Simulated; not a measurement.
# TiRh: further runs on a relaxed guess

Aim: for this structure of TiRh, measure the bulk modulus from energies at several volumes.

Computed with an electronic-structure code (DFT PBE, scalar-relativistic, plane waves, PAW, unless a step's input says otherwise).

1 further run of the same task is left out (it didn't finish).

### Step 1. Starting point

Symmetry: P4/mmm, No. 123, tetragonal system. Conventional cell: a = 3.182 Å, b = 3.182 Å, c = 2.968 Å, α = 90.00°, β = 90.00°, γ = 90.00°. Around Ti (site symmetry 4/mmm) lie 8 Rh at 2.70 Å and 2 Ti at 2.97 Å. Around Rh (site symmetry 4/mmm) lie 8 Ti at 2.70 Å and 2 Rh at 2.97 Å.

As a file:

```cif
data_structure
_symmetry_space_group_name_H-M 'P4/mmm'
_symmetry_Int_Tables_number 123
_cell_length_a 3.1822
_cell_length_b 3.1822
_cell_length_c 2.9684
_cell_angle_alpha 90.000
_cell_angle_beta 90.000
_cell_angle_gamma 90.000
_cell_volume 30.06
loop_
_atom_site_label
_atom_site_type_symbol
_atom_site_symmetry_multiplicity
_atom_site_Wyckoff_symbol
_atom_site_fract_x
_atom_site_fract_y
_atom_site_fract_z
_atom_site_occupancy
Ti1 Ti 1 d 0.50000 0.50000 0.50000 1
Rh1 Rh 1 a 0.00000 0.00000 0.00000 1
```

At a tolerance of 0.05 Å it has space group P4/mmm (No. 123); it has 15.03 Å³/atom, an uncorrected energy of -0.73 eV/atom over the elements and, on its mesh, gap none (metal).

### Step 2. The cell scaled to 0.97 of its volume

input.yaml reads:

```yaml
crystal:
  lattice:
    - [3.1500111602, 0.0, 0.0]
    - [0.0, 3.1500111602, 0.0]
    - [0.0, 0.0, 2.9383746415]
  atoms:
    - { symbol: Ti, position: [0.5, 0.5, 0.5] }
    - { symbol: Rh, position: [0.0, 0.0, 0.0] }
basis:
  ecutwfc: 420
kpoints:
  mp_grid: { grid: [18, 18, 18] }
hamiltonian:
  xc: pbe
scf:
  occupations: { method: gaussian, width: 0.1 }
output:
  forces: true
  stress: true
  eigenvalues: true
relax:
  adjacent_minimum: "off"
  f_tol: 0.01
  max_steps: 30
  cell: { stress_tol: 0.1, fix: [volume] }
```

Launch:

```sh
$ dft run input.yaml --threads 1 --pin off --max-ram 2560MiB --backend cpu --events-out ev --progress --plain --runs-dir out
```

What it wrote, shortened:

```text
Warning: RAYON_NUM_THREADS=1 ignored (pool sized by the plan → 1); use --threads N
[...]
Pseudopotentials: kind: paw
Pseudopotential: Ti, paw, valence charge 12, recommended cutoff 420 eV (normal), Ti.paw
Pseudopotential: Rh, paw, valence charge 17, recommended cutoff 420 eV (normal), Rh.paw
Functional definition: PBE
[...]
Crystal: 2 atoms, lattice volume = 29.156 Å³
Basis set: ecut = 420 eV, 577 PW (Γ), exchange–correlation on 48×48×40 points (8 copies of the dense FFT grid, shifted against one another)
Bands: 19, of which v1, the nominal top of the filled ones, is band 15 counted from 1 (14 counted from 0)
Symmetry: 16 space group operations
Space group: P4/mmm (ITA 123), of the structure as read, at distance tolerance 3.1e-5 Å
k-points: 550 of 5832
[...]
SCF iter   1: F=—  HF=-8903.999850 eV  |F-HF|=—  |Δ(HF+E_count)|=         —  Δρ=5.50e-3  dr2=2.94e-3  ethr=1.77e-3  ⟨swp⟩=4.2  Hψ=40600  notcnv=0
[...]
the search or the solves at the SCF's close seem to have found levels that the self-consistency loop had missed (the run counts 1). By its estimate they hold under 1e-12 electrons; where the run keeps them, the occupations were computed again with them
[...]
relax step   1: F+E_penalty+E_count = -8904.00027469 eV  Δ(F+E_penalty+E_count) = +0.000e0 eV  max|allowed force component| = 3.155e-30 eV/Å  Δτ_max = 0.0000 Å  P = +6.147 GPa  Ω = 29.156 Å³  fix = [volume]  reactions: volume +6.147 GPa  (6 SCF iters, dr2 threshold 1.00e-7 eV, accepted)
[...]
relax step   2: F+E_penalty+E_count = -8904.00027469 eV  Δ(F+E_penalty+E_count) = -9.095e-11 eV  max|allowed force component| = 2.643e-29 eV/Å  Δτ_max = 0.0000 Å  P = +6.146 GPa  Ω = 29.156 Å³  fix = [volume]  reactions: volume +6.146 GPa  stress off target by 7.37e-2 GPa on what of the [...]
SCF converged after 7 iterations
Free energy (F): -8904.000275 eV
[...]
E sigma→0 (E₀):  -8903.994432 eV
Entropy (-TS):   -0.011686 eV (-5.843 meV/atom)
Fermi energy:    19.118836 eV
[...]
--- Forces (eV/Å), atoms counted from 1 ---
  atom   1  Ti     0.00000000     0.00000000     0.00000000
  atom   2  Rh    -0.00000000     0.00000000     0.00000000
[...]
--- Stress (GPa, compression-positive) ---
        6.109626       0.000000       0.000000
        0.000000       6.109626       0.000000
        0.000000       0.000000       6.220223
  P = ⅓ Tr σ = 6.1465 GPa (61.465 kbar)
--- Band table (eV; the first three rows and the last of 550) ---
  k-point 0: bands = ["-59.8206", "-38.3670", "-27.6949", "-27.6949", "-27.6628", "-14.5313", "-14.5313", "-14.4464", "11.5166", "13.7230", "13.7908", "16.3975", "16.9145", "16.9145", "19.5743", "20.2584", "21.6823", "21.6823", "21.7502"]
[...]
--- Relaxed structure (1 steps of the walk, 1 accepted, 1 SCFs on fresh bases) ---
  F+E_penalty+E_count = -8904.00027469 eV   max|allowed force component| = 2.643e-29 eV/Å   (the final SCF, on the basis selected at the relaxed cell)
  cell:  # Å, volume = 29.1562 Å³
    - [3.1500111602, 0.0, 0.0]
    - [0.0, 3.1500111602, 0.0]
    - [0.0, 0.0, 2.9383746415]
  atoms:
    - { symbol: Ti, position: [0.5, 0.5, 0.5] }
    - { symbol: Rh, position: [0.0, 0.0, 0.0] }
```

Run time: 36 s. Hardware: 1 thread of Arm Neoverse V1, shared host; peak memory 0.55 GiB.

The steps of the relaxation:

| step | E - E(step 1) (eV/cell) | largest force component (eV/Å) | pressure (GPa) | volume (Å³) |
| --- | --- | --- | --- | --- |
| 1 | 0.0000 | 0.0000 | 6.15 | 29.16 |
| 2 | 0.0000 | 0.0000 | 6.15 | 29.16 |

Step 1 is the start. Step 2 repeats the geometry before it on a plane-wave basis chosen anew for that cell, so its energy need not be comparable with the rows above.

|  | before | after | change |
| --- | --- | --- | --- |
| a (Å) | 3.150 | 3.150 | 0.0 % |
| b (Å) | 3.150 | 3.150 | 0.0 % |
| c (Å) | 2.938 | 2.938 | 0.0 % |
| volume (Å³/atom) | 14.58 | 14.58 | 0.0 % |
| shortest distance (Å) | 2.668 | 2.668 | 0.0 % |
| space group (0.01 Å) | P4/mmm | P4/mmm | same |

Forces and stress were held to the start's 16 operations: a distortion of lower symmetry was not tested.

### Step 3. Variant: lower_state_search off

input.yaml: that of step 2 with these lines changed.

```diff
@@ -16,10 +16,6 @@
   occupations: { method: gaussian, width: 0.1 }
+  lower_state_search: "off"
 output:
   forces: true
+  eigenvalues: true
   stress: true
-  eigenvalues: true
-relax:
-  adjacent_minimum: "off"
-  f_tol: 0.01
-  max_steps: 30
-  cell: { stress_tol: 0.1, fix: [volume] }
```

Launch:

```sh
$ dft run input.yaml --threads 1 --pin off --max-ram 2560MiB --backend cpu --events-out ev --progress --plain --runs-dir out
```

What it wrote, shortened:

```text
Warning: RAYON_NUM_THREADS=1 ignored (pool sized by the plan → 1); use --threads N
[...]
[... 4 set-up lines as earlier in the session ...]
[...]
Crystal: 2 atoms, lattice volume = 29.156 Å³
Basis set: ecut = 420 eV, 577 PW (Γ), exchange–correlation on 48×48×40 points (8 copies of the dense FFT grid, shifted against one another)
Bands: 19, of which v1, the nominal top of the filled ones, is band 15 counted from 1 (14 counted from 0)
[... 2 set-up lines as earlier in the session ...]
k-points: 550 of 5832
[...]
SCF iter   1: F=—  HF=-8903.999850 eV  |F-HF|=—  |Δ(HF+E_count)|=         —  Δρ=5.50e-3  dr2=2.94e-3  ethr=1.77e-3  ⟨swp⟩=4.2  Hψ=40600  notcnv=0
[...]
SCF converged after 6 iterations
Free energy (F): -8904.000275 eV
[...]
E sigma→0 (E₀):  -8903.994432 eV
Entropy (-TS):   -0.011686 eV (-5.843 meV/atom)
Fermi energy:    19.118839 eV
[...]
--- Forces (eV/Å), atoms counted from 1 ---
  atom   1  Ti     0.00000000     0.00000000     0.00000000
  atom   2  Rh    -0.00000000     0.00000000     0.00000000
[...]
--- Stress (GPa, compression-positive) ---
        6.109650       0.000000       0.000000
        0.000000       6.109650       0.000000
        0.000000       0.000000       6.220228
  P = ⅓ Tr σ = 6.1465 GPa (61.465 kbar)
--- Band table (eV; the first three rows and the last of 550) ---
  k-point 0: bands = ["-59.8206", "-38.3670", "-27.6949", "-27.6949", "-27.6628", "-14.5313", "-14.5313", "-14.4464", "11.5166", "13.7230", "13.7908", "16.3975", "16.9145", "16.9145", "19.5743", "20.2584", "21.6823", "21.6823", "21.7502"]
[...]
```

Run time: 18 s. Hardware: 1 thread of Arm Neoverse V1, shared host; peak memory 0.53 GiB.

```tsv
run	ending	energy change	pressure (GPa)	gap (eV)	force (eV/Å)	cycles	time
step 2	converged	0	6.1	0.00	0.00	-	36 s
variant	converged	0.0 meV/atom	6.1	0.00	0.00	6	18 s
```

The changed input (search for lower states) leaves the energy the same to the digits printed.

### Step 4. Volume × 1.03

input.yaml: that of step 2 with these lines changed.

```diff
@@ -2,5 +2,5 @@
   lattice:
-    - [3.1500111602, 0.0, 0.0]
-    - [0.0, 3.1500111602, 0.0]
-    - [0.0, 0.0, 2.9383746415]
+    - [3.2136648991, 0.0, 0.0]
+    - [0.0, 3.2136648991, 0.0]
+    - [0.0, 0.0, 2.9977517429]
   atoms:
```

Launch:

```sh
$ dft run input.yaml --threads 1 --pin off --max-ram 2560MiB --backend cpu --events-out ev --progress --plain --runs-dir out
```

What it wrote, shortened:

```text
[...]
relax step   2: F+E_penalty+E_count = -8904.00215344 eV  Δ(F+E_penalty+E_count) = -2.474e-10 eV  max|allowed force component| = 3.155e-30 eV/Å  Δτ_max = 0.0000 Å  P = -5.198 GPa  Ω = 30.960 Å³  fix = [volume]  reactions: volume -5.198 GPa  stress off target by 7.07e-2 GPa on what of the [...]
SCF converged after 7 iterations
Free energy (F): -8904.002153 eV
[...]
E sigma→0 (E₀):  -8903.995904 eV
Entropy (-TS):   -0.012498 eV (-6.249 meV/atom)
Fermi energy:    17.766970 eV
[...]
--- Forces (eV/Å), atoms counted from 1 ---
  atom   1  Ti     0.00000000    -0.00000000     0.00000000
  atom   2  Rh    -0.00000000     0.00000000     0.00000000
[...]
--- Stress (GPa, compression-positive) ---
       -5.162369       0.000000       0.000000
        0.000000      -5.162369       0.000000
        0.000000       0.000000      -5.268395
  P = ⅓ Tr σ = -5.1977 GPa (-51.977 kbar)
--- Band table (eV; the first three rows and the last of 550) ---
  k-point 0: bands = ["-61.0104", "-39.8145", "-28.8782", "-28.8782", "-28.8598", "-15.9788", "-15.9788", "-15.9073", "10.4566", "12.8198", "12.8746", "15.2551", "15.7269", "15.7269", "18.2011", "18.8274", "20.1248", "20.1248", "20.1843"]
[...]
--- Relaxed structure (1 steps of the walk, 1 accepted, 1 SCFs on fresh bases) ---
  F+E_penalty+E_count = -8904.00215344 eV   max|allowed force component| = 3.155e-30 eV/Å   (the final SCF, on the basis selected at the relaxed cell)
  cell:  # Å, volume = 30.9597 Å³
    - [3.2136648991, 0.0, 0.0]
    - [0.0, 3.2136648991, 0.0]
    - [0.0, 0.0, 2.9977517429]
  atoms:
    - { symbol: Ti, position: [0.5, 0.5, 0.49999999999999994] }
    - { symbol: Rh, position: [0.0, 0.0, 0.0] }
```

It took 39 s on 1 thread of Arm Neoverse V1, shared host; peak memory 0.57 GiB.

### Step 5. Variant: xc lda, hubbard.sites [{species: Ti, l: d, u_eff: 8.0}], hubbard.double_counting amf, ecutwfc left out

input.yaml: that of step 4 with these lines changed.

```diff
@@ -8,4 +8,2 @@
     - { symbol: Rh, position: [0.0, 0.0, 0.0] }
-basis:
-  ecutwfc: 420
 kpoints:
@@ -13,3 +11,4 @@
 hamiltonian:
-  xc: pbe
+  xc: lda
+  hubbard: { sites: [{ species: Ti, l: d, u_eff: 8.0 }], double_counting: amf }
 scf:
@@ -18,4 +17,4 @@
   forces: true
+  eigenvalues: true
   stress: true
-  eigenvalues: true
 relax:
```

Launch:

```sh
$ dft run input.yaml --threads 1 --pin off --max-ram 2560MiB --backend cpu --events-out ev --progress --plain --runs-dir out
```

What it wrote, shortened:

```text
Warning: RAYON_NUM_THREADS=1 ignored (pool sized by the plan → 1); use --threads N
Ti: projections on atomic orbitals take those of the free atom [Ne] 3s2 3p6 3d2 4s2, of charge +0.00 (hamiltonian.pseudopotentials.projection_atoms); the dataset's partial waves leave at most 4.1e-7 of an orbital's norm unspanned inside its sphere
Rh: projections on atomic orbitals take those of the free atom [Ar 3d10] 4s2 4p6 4d8 5s1, of charge +0.00 (hamiltonian.pseudopotentials.projection_atoms); the dataset's partial waves leave at most 8.9e-6 of an orbital's norm unspanned inside its sphere
[...]
[... 3 set-up lines as earlier in the session ...]
Functional definition: SPW92
[...]
Crystal: 2 atoms, lattice volume = 30.960 Å³
Basis set: ecut = 420 eV, 603 PW (Γ)
[...]
--- Stress (GPa, compression-positive) ---
       -3.262296       0.000000       0.000000
        0.000000      -3.262296       0.000000
        0.000000       0.000000      -3.262113
  P = ⅓ Tr σ = -3.2622 GPa (-32.622 kbar)
--- Band table (eV; the first three rows and the last of 550) ---
  k-point 0: bands = ["-61.0753", "-38.5959", "-29.0394", "-29.0394", "-28.9603", "-15.7990", "-14.7464", "-14.7464", "10.1272", "12.8549", "12.8952", "13.8952", "15.5533", "15.5533", "17.8047", "19.1904", "20.4362", "20.9392", "20.9392"]
[...]
Occupation matrices written to <dir>
--- Relaxed structure (4 steps of the walk, 3 accepted, 1 SCFs on fresh bases) ---
  F+E_penalty+E_count = -8731.05615159 eV   max|allowed force component| = 1.420e-29 eV/Å   (the final SCF, on the basis selected at the relaxed cell)
  cell:  # Å, volume = 30.9597 Å³
    - [3.192369498035169, 0.0, 0.0]
    - [0.0, 3.192369498035169, 0.0]
    - [0.0, 0.0, 3.0378794596165073]
  atoms:
    - { symbol: Ti, position: [0.5000000000000001, 0.5000000000000001, 0.5] }
    - { symbol: Rh, position: [-1.3626366900423958e-47, -1.7032958625529948e-48, 0.0] }
```

Run time: 2.7 min. Hardware: 1 thread of Arm Neoverse V1, shared host; peak memory 0.72 GiB.

```tsv
run	ending	energy change	pressure (GPa)	gap (eV)	force (eV/Å)	cycles	time
step 4	converged	-	-5.2	0.00	0.00	-	39 s
variant	converged	not comparable	-3.3	0.00	0.00	-	2.7 min
```

A change of functional puts the total energy on another scale; the pressure goes from -5.2 to -3.3 GPa. The Hubbard U changed too. Cost: 2.7 min against 39 s.

### Step 6. Volume × 0.94

input.yaml: that of step 4 with these lines changed.

```diff
@@ -2,5 +2,5 @@
   lattice:
-    - [3.2136648991, 0.0, 0.0]
-    - [0.0, 3.2136648991, 0.0]
-    - [0.0, 0.0, 2.9977517429]
+    - [3.1171961576, 0.0, 0.0]
+    - [0.0, 3.1171961576, 0.0]
+    - [0.0, 0.0, 2.9077643463]
   atoms:
```

Launch:

```sh
$ dft run input.yaml --threads 1 --pin off --max-ram 2560MiB --backend cpu --events-out ev --progress --plain --runs-dir out
```

What it wrote, shortened:

```text
[...]
relax step   3: F+E_penalty+E_count = -8903.94595524 eV  Δ(F+E_penalty+E_count) = -1.245e-6 eV  max|allowed force component| = 6.903e-30 eV/Å  Δτ_max = 0.0000 Å  P = +13.356 GPa  Ω = 28.254 Å³  fix = [volume]  reactions: volume +13.356 GPa  stress off target by 1.28e-2 GPa on what of the [...]
SCF converged after 7 iterations
Free energy (F): -8903.945955 eV
[...]
E sigma→0 (E₀):  -8903.940291 eV
Entropy (-TS):   -0.011328 eV (-5.664 meV/atom)
Fermi energy:    19.861734 eV
[...]
--- Forces (eV/Å), atoms counted from 1 ---
  atom   1  Ti     0.00000000     0.00000000     0.00000000
  atom   2  Rh    -0.00000000    -0.00000000     0.00000000
[...]
--- Stress (GPa, compression-positive) ---
       13.362873      -0.000000       0.000000
       -0.000000      13.362873       0.000000
        0.000000       0.000000      13.343737
  P = ⅓ Tr σ = 13.3565 GPa (133.565 kbar)
--- Band table (eV; the first three rows and the last of 550) ---
  k-point 0: bands = ["-59.1709", "-37.5789", "-27.0485", "-27.0485", "-27.0105", "-13.7419", "-13.7419", "-13.6517", "12.1047", "14.2140", "14.2868", "17.0287", "17.5560", "17.5560", "20.3338", "21.0319", "22.5332", "22.5332", "22.6043"]
[...]
--- Relaxed structure (2 steps of the walk, 2 accepted, 1 SCFs on fresh bases) ---
  F+E_penalty+E_count = -8903.94595524 eV   max|allowed force component| = 6.903e-30 eV/Å   (the final SCF, on the basis selected at the relaxed cell)
  cell:  # Å, volume = 28.2545 Å³
    - [3.115365575608592, -1.231937885966481e-35, 0.0]
    - [-1.231937885966481e-35, 3.115365575608592, 0.0]
    - [0.0, 0.0, 2.9111825421944295]
  atoms:
    - { symbol: Ti, position: [0.5, 0.5, 0.5] }
    - { symbol: Rh, position: [-3.8615029481134194e-36, 9.653757370283548e-37, 0.0] }
```

Wall time 50 s (1 thread of Arm Neoverse V1, shared host); peak memory 0.55 GiB.

### Step 7. Point at V/V0 = 1.06

input.yaml: that of step 6 with these lines changed.

```diff
@@ -2,5 +2,5 @@
   lattice:
-    - [3.1171961576, 0.0, 0.0]
-    - [0.0, 3.1171961576, 0.0]
-    - [0.0, 0.0, 2.9077643463]
+    - [3.2445674189, 0.0, 0.0]
+    - [0.0, 3.2445674189, 0.0]
+    - [0.0, 0.0, 3.0265780473]
   atoms:
```

Launch:

```sh
$ dft run input.yaml --threads 1 --pin off --max-ram 2560MiB --backend cpu --events-out ev --progress --plain --runs-dir out
```

What it wrote, shortened:

```text
Warning: RAYON_NUM_THREADS=1 ignored (pool sized by the plan → 1); use --threads N
[...]
[... 4 set-up lines as earlier in the session ...]
[...]
Crystal: 2 atoms, lattice volume = 31.861 Å³
Basis set: ecut = 420 eV, 611 PW (Γ), exchange–correlation on 48×48×48 points (8 copies of the dense FFT grid, shifted against one another)
Bands: 19, of which v1, the nominal top of the filled ones, is band 15 counted from 1 (14 counted from 0)
[... 1 set-up line as earlier in the session ...]
Space group: P4/mmm (ITA 123), of the structure as read, at distance tolerance 3.2e-5 Å
k-points: 550 of 5832
[...]
SCF iter   1: F=—  HF=-8903.959460 eV  |F-HF|=—  |Δ(HF+E_count)|=         —  Δρ=4.31e-3  dr2=1.18e-3  ethr=1.77e-3  ⟨swp⟩=4.2  Hψ=40448  notcnv=0
[...]
       -9.630450       0.000000      -0.000000
        0.000000      -9.630450       0.000000
       -0.000000       0.000000      -9.592446
  P = ⅓ Tr σ = -9.6178 GPa (-96.178 kbar)
--- Band table (eV; the first three rows and the last of 550) ---
  k-point 0: bands = ["-61.5563", "-40.4806", "-29.4220", "-29.4220", "-29.4072", "-16.6452", "-16.6452", "-16.5761", "9.9774", "12.4009", "12.4524", "14.7211", "15.1882", "15.1882", "17.5582", "18.1769", "19.4108", "19.4108", "19.4675"]
[...]
--- Relaxed structure (2 steps of the walk, 2 accepted, 1 SCFs on fresh bases) ---
  F+E_penalty+E_count = -8903.96012689 eV   max|allowed force component| = 5.029e-30 eV/Å   (the final SCF, on the basis selected at the relaxed cell)
  cell:  # Å, volume = 31.8614 Å³
    - [3.246903401514063, 2.463875771943753e-35, -1.108744097374689e-34]
    - [2.463875771943753e-35, 3.246903401514063, 7.88440247022001e-34]
    - [-1.0342520625832349e-34, 7.3546813339252255e-34, 3.022224674526636]
  atoms:
    - { symbol: Ti, position: [0.5, 0.5, 0.5] }
    - { symbol: Rh, position: [3.188206300469835e-37, 4.6373909825015785e-37, 9.321373504609474e-38] }
```

Wall time 57 s (1 thread of Arm Neoverse V1, shared host); peak memory 0.58 GiB.

Relaxation path:

| step | energy from step 1 (eV/cell) | largest force component (eV/Å) | pressure (GPa) | volume (Å³) |
| --- | --- | --- | --- | --- |
| 1 | 0.0000 | 0.0000 | -9.62 | 31.86 |
| 2 | 0.0000 | 0.0000 | -9.62 | 31.86 |
| 3 | 0.0000 | 0.0000 | -9.62 | 31.86 |

Step 1 is the start. Step 3 repeats the geometry before it on a plane-wave basis chosen anew for that cell, so its energy need not be comparable with the rows above.

|  | before | after | change |
| --- | --- | --- | --- |
| a (Å) | 3.245 | 3.247 | +0.1 % |
| b (Å) | 3.245 | 3.247 | +0.1 % |
| c (Å) | 3.027 | 3.022 | -0.1 % |
| volume (Å³/atom) | 15.93 | 15.93 | 0.0 % |
| shortest distance (Å) | 2.748 | 2.749 | 0.0 % |
| space group (0.01 Å) | P4/mmm | P4/mmm | same |

The run keeps the 16 symmetry operations of the start, so it could not have lowered the symmetry.

### Step 8. Variant: n_extra_bands 32

input.yaml: that of step 7 with these lines changed.

```diff
@@ -16,6 +16,7 @@
   occupations: { method: gaussian, width: 0.1 }
+  n_extra_bands: 32
 output:
   forces: true
+  eigenvalues: true
   stress: true
-  eigenvalues: true
 relax:
```

Launch:

```sh
$ dft run input.yaml --threads 1 --pin off --max-ram 2560MiB --backend cpu --events-out ev --progress --plain --runs-dir out
```

What it wrote, shortened:

```text
Warning: RAYON_NUM_THREADS=1 ignored (pool sized by the plan → 1); use --threads N
scf.n_extra_bands = 32 over 15 filled bands (N_el = 29.0): the run solves 47 bands
[...]
[... 4 set-up lines as earlier in the session ...]
[...]
Crystal: 2 atoms, lattice volume = 31.861 Å³
Basis set: ecut = 420 eV, 611 PW (Γ), exchange–correlation on 48×48×48 points (8 copies of the dense FFT grid, shifted against one another)
Bands: 47, of which v1, the nominal top of the filled ones, is band 15 counted from 1 (14 counted from 0)
[... 2 set-up lines as earlier in the session ...]
k-points: 550 of 5832
[...]
  atom   1  Ti     0.00000000    -0.00000000     0.00000000
  atom   2  Rh    -0.00000000     0.00000000     0.00000000
[...]
--- Stress (GPa, compression-positive) ---
       -9.630519      -0.000000      -0.000000
       -0.000000      -9.630519      -0.000000
       -0.000000      -0.000000      -9.592314
  P = ⅓ Tr σ = -9.6178 GPa (-96.178 kbar)
--- Band table (eV; the first three rows and the last of 550) ---
[...]
--- Relaxed structure (2 steps of the walk, 2 accepted, 1 SCFs on fresh bases) ---
  F+E_penalty+E_count = -8903.96012696 eV   max|allowed force component| = 3.234e-29 eV/Å   (the final SCF, on the basis selected at the relaxed cell)
  cell:  # Å, volume = 31.8614 Å³
    - [3.2469053448669998, 7.39162731583126e-35, -8.623565201803137e-35]
    - [7.39162731583126e-35, 3.2469053448669998, 7.88440247022001e-34]
    - [-8.044182708980716e-35, 7.3546813339252255e-34, 3.022221056775693]
  atoms:
    - { symbol: Ti, position: [0.49999999999999994, 0.49999999999999994, 0.4999999999999999] }
    - { symbol: Rh, position: [2.02885855484444e-37, 4.637390982501578e-37, 9.321373504609472e-38] }
```

Run time: 1.9 min. Hardware: 1 thread of Arm Neoverse V1, shared host; peak memory 0.85 GiB.

```tsv
run	ending	energy change	pressure (GPa)	gap (eV)	force (eV/Å)	cycles	time
step 7	converged	0	-9.6	0.00	0.00	-	57 s
variant	converged	0.0 meV/atom	-9.6	0.00	0.00	-	1.9 min
```

Energy and cycle count are those of the reference, so the change (band count) left the result and the number of cycles as they were. Cost: 1.9 min against 57 s.

[end of part 1 of 2]
